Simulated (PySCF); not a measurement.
# GaH3: electronic structure in real space, part 3 of 3

For GaH3, the scripts below analyse its density (charges, bond critical points, surface potential), see where an electron leaves and enters and measure its response to a uniform field.

PySCF 2.14.0; Gaussian basis, gas phase. Earlier steps stand in the parts before.

### Step 5. Response to an electric field (PBE0/def2-tzvp)

File input.py:

```python
import numpy as np
from pyscf import gto, scf, dft
from pyscf.scf import atom_ks, atom_hf
from scipy.linalg import block_diag

def solve(mol, dm0=None, hcore=None):
    mf = (dft.UKS if mol.spin else dft.RKS)(mol, xc='pbe0')
    mf.grids.level = 3
    mf = mf.density_fit(auxbasis='def2-universal-jkfit')
    mf.conv_tol, mf.max_cycle = 1e-8, 80
    if hcore is not None:
        mf.get_hcore = lambda *args: hcore
    mf.kernel(dm0)
    if not mf.converged:
        mf = mf.newton().run(mf.mo_coeff, mf.mo_occ, max_cycle=30)
    assert mf.converged, 'SCF not converged'
    return mf

mol = gto.M(atom='''
Ga     0.00000     0.00000     0.00000
H      0.06972     1.56493     0.00000
H      1.32042    -0.84284     0.00000
H     -1.39011    -0.72209     0.00000
''', basis='def2-tzvp', charge=0, spin=0, verbose=4)
field = np.array([0.004, 0.0, 0.0])  # atomic units
mol.set_common_orig(mol.atom_charges() @ mol.atom_coords() / mol.atom_charges().sum())
mf = solve(mol)
out = dict(dm0=mf.make_rdm1(), d0=mf.dip_moment(unit='AU'), e0=mf.e_tot)
for name, sign in (('p', 1), ('m', -1)):
    h = mf.get_hcore() + sign * np.einsum('x,xij->ij', field, mol.intor('int1e_r'))
    mi = solve(mol, mf.make_rdm1(), h)
    out.update({'dm' + name: mi.make_rdm1(), 'd' + name: mi.dip_moment(unit='AU'), 'e' + name: mi.e_tot})
# spherically averaged free atoms, for the promolecule
atm = atom_ks.get_atm_nrks(mol, xc='pbe0')
pro = block_diag(*[(atm[a[0]][2] * atm[a[0]][3]) @ atm[a[0]][2].T for a in mol._atom])
np.savez('result.npz', pro=pro, **out)
```

Started as:

```bash
$ OMP_NUM_THREADS=1 python input.py
```

What it wrote:

```text
[ENV] PYSCF_TMPDIR <dir>
[ENV] PYSCF_MAX_MEMORY 2200
[INPUT] verbose = 4
[INPUT] num. atoms = 4
[INPUT] num. electrons = 34
[INPUT] charge = 0
[INPUT] spin (= nelec alpha-beta = 2S) = 0
[INPUT] symmetry False subgroup None
[INPUT] Mole.unit = angstrom
[INPUT] Symbol           X                Y                Z      unit          X                Y                Z       unit  Magmom
[INPUT]  1 Ga     0.000000000000   0.000000000000   0.000000000000 AA    0.000000000000   0.000000000000   0.000000000000 Bohr   0.0
[INPUT]  2 H      0.069720000000   1.564930000000   0.000000000000 AA    0.131751705405   2.957289104116   0.000000000000 Bohr   0.0
[INPUT]  3 H      1.320420000000  -0.842840000000   0.000000000000 AA    2.495232169398  -1.592736766828   0.000000000000 Bohr   0.0
[INPUT]  4 H     -1.390110000000  -0.722090000000   0.000000000000 AA   -2.626927183019  -1.364552337287   0.000000000000 Bohr   0.0

nuclear repulsion = 32.0017210153979
number of shells = 28
number of NR pGTOs = 124
number of NR cGTOs = 66
basis = def2-tzvp
ecp = {}

******** <class 'pyscf.df.df_jk.DFRKS'> ********
method = DFRKS
initial guess = minao
damping factor = 0
level_shift factor = 0
DIIS = <class 'pyscf.scf.diis.CDIIS'>
diis_start_cycle = 1
diis_space = 8
diis_damp = 0
SCF conv_tol = 1e-08
SCF conv_tol_grad = None
SCF max_cycles = 80
direct_scf = False
XC library pyscf.dft.libxc version 7.0.0
    S. Lehtola, C. Steigemann, M. J.T. Oliveira, and M. A.L. Marques.,  SoftwareX 7, 1–5 (2018)
XC functionals = pbe0
    C. Adamo and V. Barone.,  J. Chem. Phys. 110, 6158 (1999)
    M. Ernzerhof and G. E. Scuseria.,  J. Chem. Phys. 110, 5029 (1999)
radial grids:
    Treutler-Ahlrichs [JCP 102, 346 (1995); DOI:10.1063/1.469408] (M4) radial grids

becke partition: Becke, JCP 88, 2547 (1988); DOI:10.1063/1.454033
pruning grids: <function nwchem_prune at 0xf46d7425b100>
grids dens level: 3
symmetrized grids: False
atomic radii adjust function: <function treutler_atomic_radii_adjust at 0xf46d7425b060>
small_rho_cutoff = 0
Set gradient conv threshold to 0.0001
Initial guess from minao.
tot grids = 50328
******** <class 'pyscf.df.df.DF'> ********
auxbasis = def2-universal-jkfit
init E= -1925.67996360802
  HOMO = -0.316626884129872  LUMO = -0.0824713688642209  gap/eV = 6.37170
cycle= 1 E= -1926.32240989563  delta_E= -0.642  |g|= 0.687  |ddm|= 1.39
  HOMO = -0.322720778004889  LUMO = -0.0840567515145292  gap/eV = 6.49438
cycle= 2 E= -1926.29882466177  delta_E= 0.0236  |g|=  0.9  |ddm|= 0.648
  HOMO = -0.312197435338797  LUMO = -0.0665697296079193  gap/eV = 6.68387
cycle= 3 E= -1926.36044820676  delta_E= -0.0616  |g|= 0.00889  |ddm|= 0.366
  HOMO = -0.315875727745239  LUMO = -0.0665250373748068  gap/eV = 6.78518
cycle= 4 E= -1926.36048054715  delta_E= -3.23e-05  |g|= 0.00348  |ddm|= 0.0163
  HOMO = -0.316009205543107  LUMO = -0.0669885577833167  gap/eV = 6.77620
cycle= 5 E= -1926.36048320353  delta_E= -2.66e-06  |g|= 0.000582  |ddm|= 0.0041
  HOMO = -0.315859788898181  LUMO = -0.0668765066501384  gap/eV = 6.77518
cycle= 6 E= -1926.36048325416  delta_E= -5.06e-08  |g|= 1.6e-05  |ddm|= 0.000492
  HOMO = -0.315864257903904  LUMO = -0.0668796888988075  gap/eV = 6.77522
cycle= 7 E= -1926.36048325423  delta_E= -6.68e-11  |g|= 6.19e-07  |ddm|= 2.98e-05
  HOMO = -0.315864428051672  LUMO = -0.0668798290141357  gap/eV = 6.77522
Extra cycle  E= -1926.36048325423  delta_E= -4.09e-12  |g|= 8.06e-07  |ddm|= 1.05e-06
converged SCF energy = -1926.36048325423
Dipole moment(X, Y, Z, A.U.): -0.00002, -0.00000, -0.00000

******** <class 'pyscf.df.df_jk.DFRKS'> ********
method = DFRKS
initial guess = minao
damping factor = 0
level_shift factor = 0
DIIS = <class 'pyscf.scf.diis.CDIIS'>
diis_start_cycle = 1
diis_space = 8
diis_damp = 0
SCF conv_tol = 1e-08
SCF conv_tol_grad = None
SCF max_cycles = 80
direct_scf = False
XC library pyscf.dft.libxc version 7.0.0
    S. Lehtola, C. Steigemann, M. J.T. Oliveira, and M. A.L. Marques.,  SoftwareX 7, 1–5 (2018)
XC functionals = pbe0
    C. Adamo and V. Barone.,  J. Chem. Phys. 110, 6158 (1999)
    M. Ernzerhof and G. E. Scuseria.,  J. Chem. Phys. 110, 5029 (1999)
radial grids:
    Treutler-Ahlrichs [JCP 102, 346 (1995); DOI:10.1063/1.469408] (M4) radial grids

becke partition: Becke, JCP 88, 2547 (1988); DOI:10.1063/1.454033
pruning grids: <function nwchem_prune at 0xf46d7425b100>
grids dens level: 3
symmetrized grids: False
atomic radii adjust function: <function treutler_atomic_radii_adjust at 0xf46d7425b060>
small_rho_cutoff = 0
Overwritten attributes  get_hcore  of <class 'pyscf.df.df_jk.DFRKS'>
Set gradient conv threshold to 0.0001
tot grids = 50328
******** <class 'pyscf.df.df.DF'> ********
auxbasis = def2-universal-jkfit
init E= -1926.36048317051
  HOMO = -0.311661296457527  LUMO = -0.0670348297393026  gap/eV = 6.65663
cycle= 1 E= -1926.3607206583  delta_E= -0.000237  |g|= 0.00888  |ddm|= 0.0702
  HOMO = -0.314638415088584  LUMO = -0.0669889439744811  gap/eV = 6.73889
cycle= 2 E= -1926.36074644289  delta_E= -2.58e-05  |g|= 0.00488  |ddm|= 0.0153
  HOMO = -0.313602582402247  LUMO = -0.0670074051755813  gap/eV = 6.71020
cycle= 3 E= -1926.36075734654  delta_E= -1.09e-05  |g|= 7.71e-05  |ddm|= 0.00572
  HOMO = -0.313616069207077  LUMO = -0.0670046772707886  gap/eV = 6.71064
cycle= 4 E= -1926.36075734985  delta_E= -3.31e-09  |g|= 1.88e-05  |ddm|= 0.000219
  HOMO = -0.313616768094257  LUMO = -0.0670054402278666  gap/eV = 6.71064
Extra cycle  E= -1926.36075734988  delta_E= -3.09e-11  |g|= 1.96e-05  |ddm|= 2.46e-05
converged SCF energy = -1926.36075734988
Dipole moment(X, Y, Z, A.U.):  0.13709,  0.00036,  0.00000

******** <class 'pyscf.df.df_jk.DFRKS'> ********
method = DFRKS
initial guess = minao
damping factor = 0
level_shift factor = 0
DIIS = <class 'pyscf.scf.diis.CDIIS'>
diis_start_cycle = 1
diis_space = 8
diis_damp = 0
SCF conv_tol = 1e-08
SCF conv_tol_grad = None
SCF max_cycles = 80
direct_scf = False
XC library pyscf.dft.libxc version 7.0.0
    S. Lehtola, C. Steigemann, M. J.T. Oliveira, and M. A.L. Marques.,  SoftwareX 7, 1–5 (2018)
XC functionals = pbe0
    C. Adamo and V. Barone.,  J. Chem. Phys. 110, 6158 (1999)
    M. Ernzerhof and G. E. Scuseria.,  J. Chem. Phys. 110, 5029 (1999)
radial grids:
    Treutler-Ahlrichs [JCP 102, 346 (1995); DOI:10.1063/1.469408] (M4) radial grids

becke partition: Becke, JCP 88, 2547 (1988); DOI:10.1063/1.454033
pruning grids: <function nwchem_prune at 0xf46d7425b100>
grids dens level: 3
symmetrized grids: False
atomic radii adjust function: <function treutler_atomic_radii_adjust at 0xf46d7425b060>
small_rho_cutoff = 0
Set gradient conv threshold to 0.0001
tot grids = 50328
******** <class 'pyscf.df.df.DF'> ********
auxbasis = def2-universal-jkfit
init E= -1926.36048333795
  HOMO = -0.311634087005633  LUMO = -0.0670347655526635  gap/eV = 6.65589
cycle= 1 E= -1926.36072078415  delta_E= -0.000237  |g|= 0.00887  |ddm|= 0.07
  HOMO = -0.314638013127026  LUMO = -0.0669890542523364  gap/eV = 6.73887
cycle= 2 E= -1926.36074653109  delta_E= -2.57e-05  |g|= 0.00487  |ddm|= 0.0153
  HOMO = -0.31359684511681  LUMO = -0.0670074271956986  gap/eV = 6.71004
cycle= 3 E= -1926.3607573869  delta_E= -1.09e-05  |g|= 7.73e-05  |ddm|= 0.0057
  HOMO = -0.313610657650976  LUMO = -0.0670047164052274  gap/eV = 6.71049
cycle= 4 E= -1926.36075739021  delta_E= -3.31e-09  |g|= 1.89e-05  |ddm|= 0.000217
  HOMO = -0.313611326335658  LUMO = -0.0670054695740836  gap/eV = 6.71049
Extra cycle  E= -1926.36075739024  delta_E= -3.23e-11  |g|= 1.98e-05  |ddm|= 2.47e-05
converged SCF energy = -1926.36075739024
Dipole moment(X, Y, Z, A.U.): -0.13704,  0.00036,  0.00000
Spherically averaged atomic KS for {'H', 'Ga'}

******** <class 'pyscf.scf.atom_ks.AtomSphAverageRKS'> ********
method = AtomSphAverageRKS
initial guess = vsap
damping factor = 0
level_shift factor = 0
diis_start_cycle = 1
diis_space = 12
SCF conv_tol = 1e-09
SCF conv_tol_grad = None
SCF max_cycles = 50
direct_scf = True
direct_scf_tol = 1e-13
XC library pyscf.dft.libxc version 7.0.0
    S. Lehtola, C. Steigemann, M. J.T. Oliveira, and M. A.L. Marques.,  SoftwareX 7, 1–5 (2018)
XC functionals = pbe0
    C. Adamo and V. Barone.,  J. Chem. Phys. 110, 6158 (1999)
    M. Ernzerhof and G. E. Scuseria.,  J. Chem. Phys. 110, 5029 (1999)
radial grids:
    Treutler-Ahlrichs [JCP 102, 346 (1995); DOI:10.1063/1.469408] (M4) radial grids

becke partition: Becke, JCP 88, 2547 (1988); DOI:10.1063/1.454033
pruning grids: <function nwchem_prune at 0xf46d7425b100>
grids dens level: 3
symmetrized grids: False
atomic radii adjust function: <function treutler_atomic_radii_adjust at 0xf46d7425b060>
User specified grid scheme (100, 434)
small_rho_cutoff = 0
Set gradient conv threshold to 3.16228e-05
tot grids = 23144
init E= -1892.46335142378
cycle= 1 E= -1892.4383472156  delta_E= 0.025  |g|=    0  |ddm|= 0.599
cycle= 2 E= -1892.35190502105  delta_E= 0.0864  |g|=    0  |ddm|= 0.934
cycle= 3 E= -1892.51225975409  delta_E= -0.16  |g|=    0  |ddm|= 0.449
cycle= 4 E= -1892.50985196857  delta_E= 0.00241  |g|=    0  |ddm|= 0.183
cycle= 5 E= -1892.51543811051  delta_E= -0.00559  |g|=    0  |ddm|= 0.0948
cycle= 6 E= -1892.51536884486  delta_E= 6.93e-05  |g|=    0  |ddm|= 0.0307
cycle= 7 E= -1892.51552186783  delta_E= -0.000153  |g|=    0  |ddm|= 0.0153
cycle= 8 E= -1892.51551987956  delta_E= 1.99e-06  |g|=    0  |ddm|= 0.00517
cycle= 9 E= -1892.51552430319  delta_E= -4.42e-06  |g|=    0  |ddm|= 0.00262
cycle= 10 E= -1892.51552424591  delta_E= 5.73e-08  |g|=    0  |ddm|= 0.000884
cycle= 11 E= -1892.51552437315  delta_E= -1.27e-07  |g|=    0  |ddm|= 0.000444
cycle= 12 E= -1892.5155243715  delta_E= 1.65e-09  |g|=    0  |ddm|= 0.00015
cycle= 13 E= -1892.51552437521  delta_E= -3.71e-09  |g|=    0  |ddm|= 9.21e-05
cycle= 14 E= -1892.51552437522  delta_E= -9.55e-12  |g|=    0  |ddm|= 3.56e-06
Extra cycle  E= -1892.51552437523  delta_E= -2.27e-12  |g|=    0  |ddm|= 5.3e-06
Atomic HF for atom  Ga  converged. SCF energy = -1892.51552437523

******** <class 'pyscf.scf.atom_ks.AtomSphAverageRKS'> ********
method = AtomSphAverageRKS
initial guess = vsap
damping factor = 0
level_shift factor = 0
diis_start_cycle = 1
diis_space = 12
SCF conv_tol = 1e-09
SCF conv_tol_grad = None
SCF max_cycles = 50
direct_scf = True
direct_scf_tol = 1e-13
XC library pyscf.dft.libxc version 7.0.0
    S. Lehtola, C. Steigemann, M. J.T. Oliveira, and M. A.L. Marques.,  SoftwareX 7, 1–5 (2018)
XC functionals = pbe0
    C. Adamo and V. Barone.,  J. Chem. Phys. 110, 6158 (1999)
    M. Ernzerhof and G. E. Scuseria.,  J. Chem. Phys. 110, 5029 (1999)
radial grids:
    Treutler-Ahlrichs [JCP 102, 346 (1995); DOI:10.1063/1.469408] (M4) radial grids

becke partition: Becke, JCP 88, 2547 (1988); DOI:10.1063/1.454033
pruning grids: <function nwchem_prune at 0xf46d7425b100>
grids dens level: 3
symmetrized grids: False
atomic radii adjust function: <function treutler_atomic_radii_adjust at 0xf46d7425b060>
User specified grid scheme (100, 434)
small_rho_cutoff = 0
Set gradient conv threshold to 3.16228e-05
tot grids = 26240
init E= 31.5769980136514
cycle= 1 E= 31.5663228444033  delta_E= -0.0107  |g|=    0  |ddm|= 0.281
cycle= 2 E= 31.5662648473948  delta_E= -5.8e-05  |g|=    0  |ddm|= 0.0157
cycle= 3 E= 31.5662644056471  delta_E= -4.42e-07  |g|=    0  |ddm|= 0.00174
cycle= 4 E= 31.5662644023756  delta_E= -3.27e-09  |g|=    0  |ddm|= 0.000124
cycle= 5 E= 31.5662644023562  delta_E= -1.94e-11  |g|=    0  |ddm|= 6.32e-06
Extra cycle  E= 31.5662644023511  delta_E= -5.06e-12  |g|=    0  |ddm|= 5.82e-06
Atomic HF for atom  H  converged. SCF energy = 31.5662644023511
```

Run time: 5.6 s. Hardware: 1 thread of Arm Neoverse V2, shared host; peak memory 0.26 GiB.

### Step 6. What the saved matrices give

Change of the density in a field of 0.21 V/Å.

The induced dipole is 0.35 D (along the field); α along this axis, from the fields in both directions, is 34 bohr³ (5.1 Å³).

Electrons gather most on H4 (Hirshfeld charge changes by −0.012 e) and leave H3 most (+0.012 e); 0.030 electrons are displaced in all.

### Step 7. Summary of results

The summary covers parts 1 to 3.

```
                                       quantity            value
                 dipole moment (PBE0/def2-tzvp)           0.00 D
                    HOMO, LUMO (PBE0/def2-tzvp)  -8.60, -1.82 eV
polarisability along the field (PBE0/def2-tzvp)       34.3 bohr³
```

**Reading.** At PBE0/def2-tzvp: The highest Hirshfeld charge is on Ga1 (+0.41 e), the lowest on H2, H3 and H4 (−0.14 e). All values hold at the given geometry, in the gas phase.
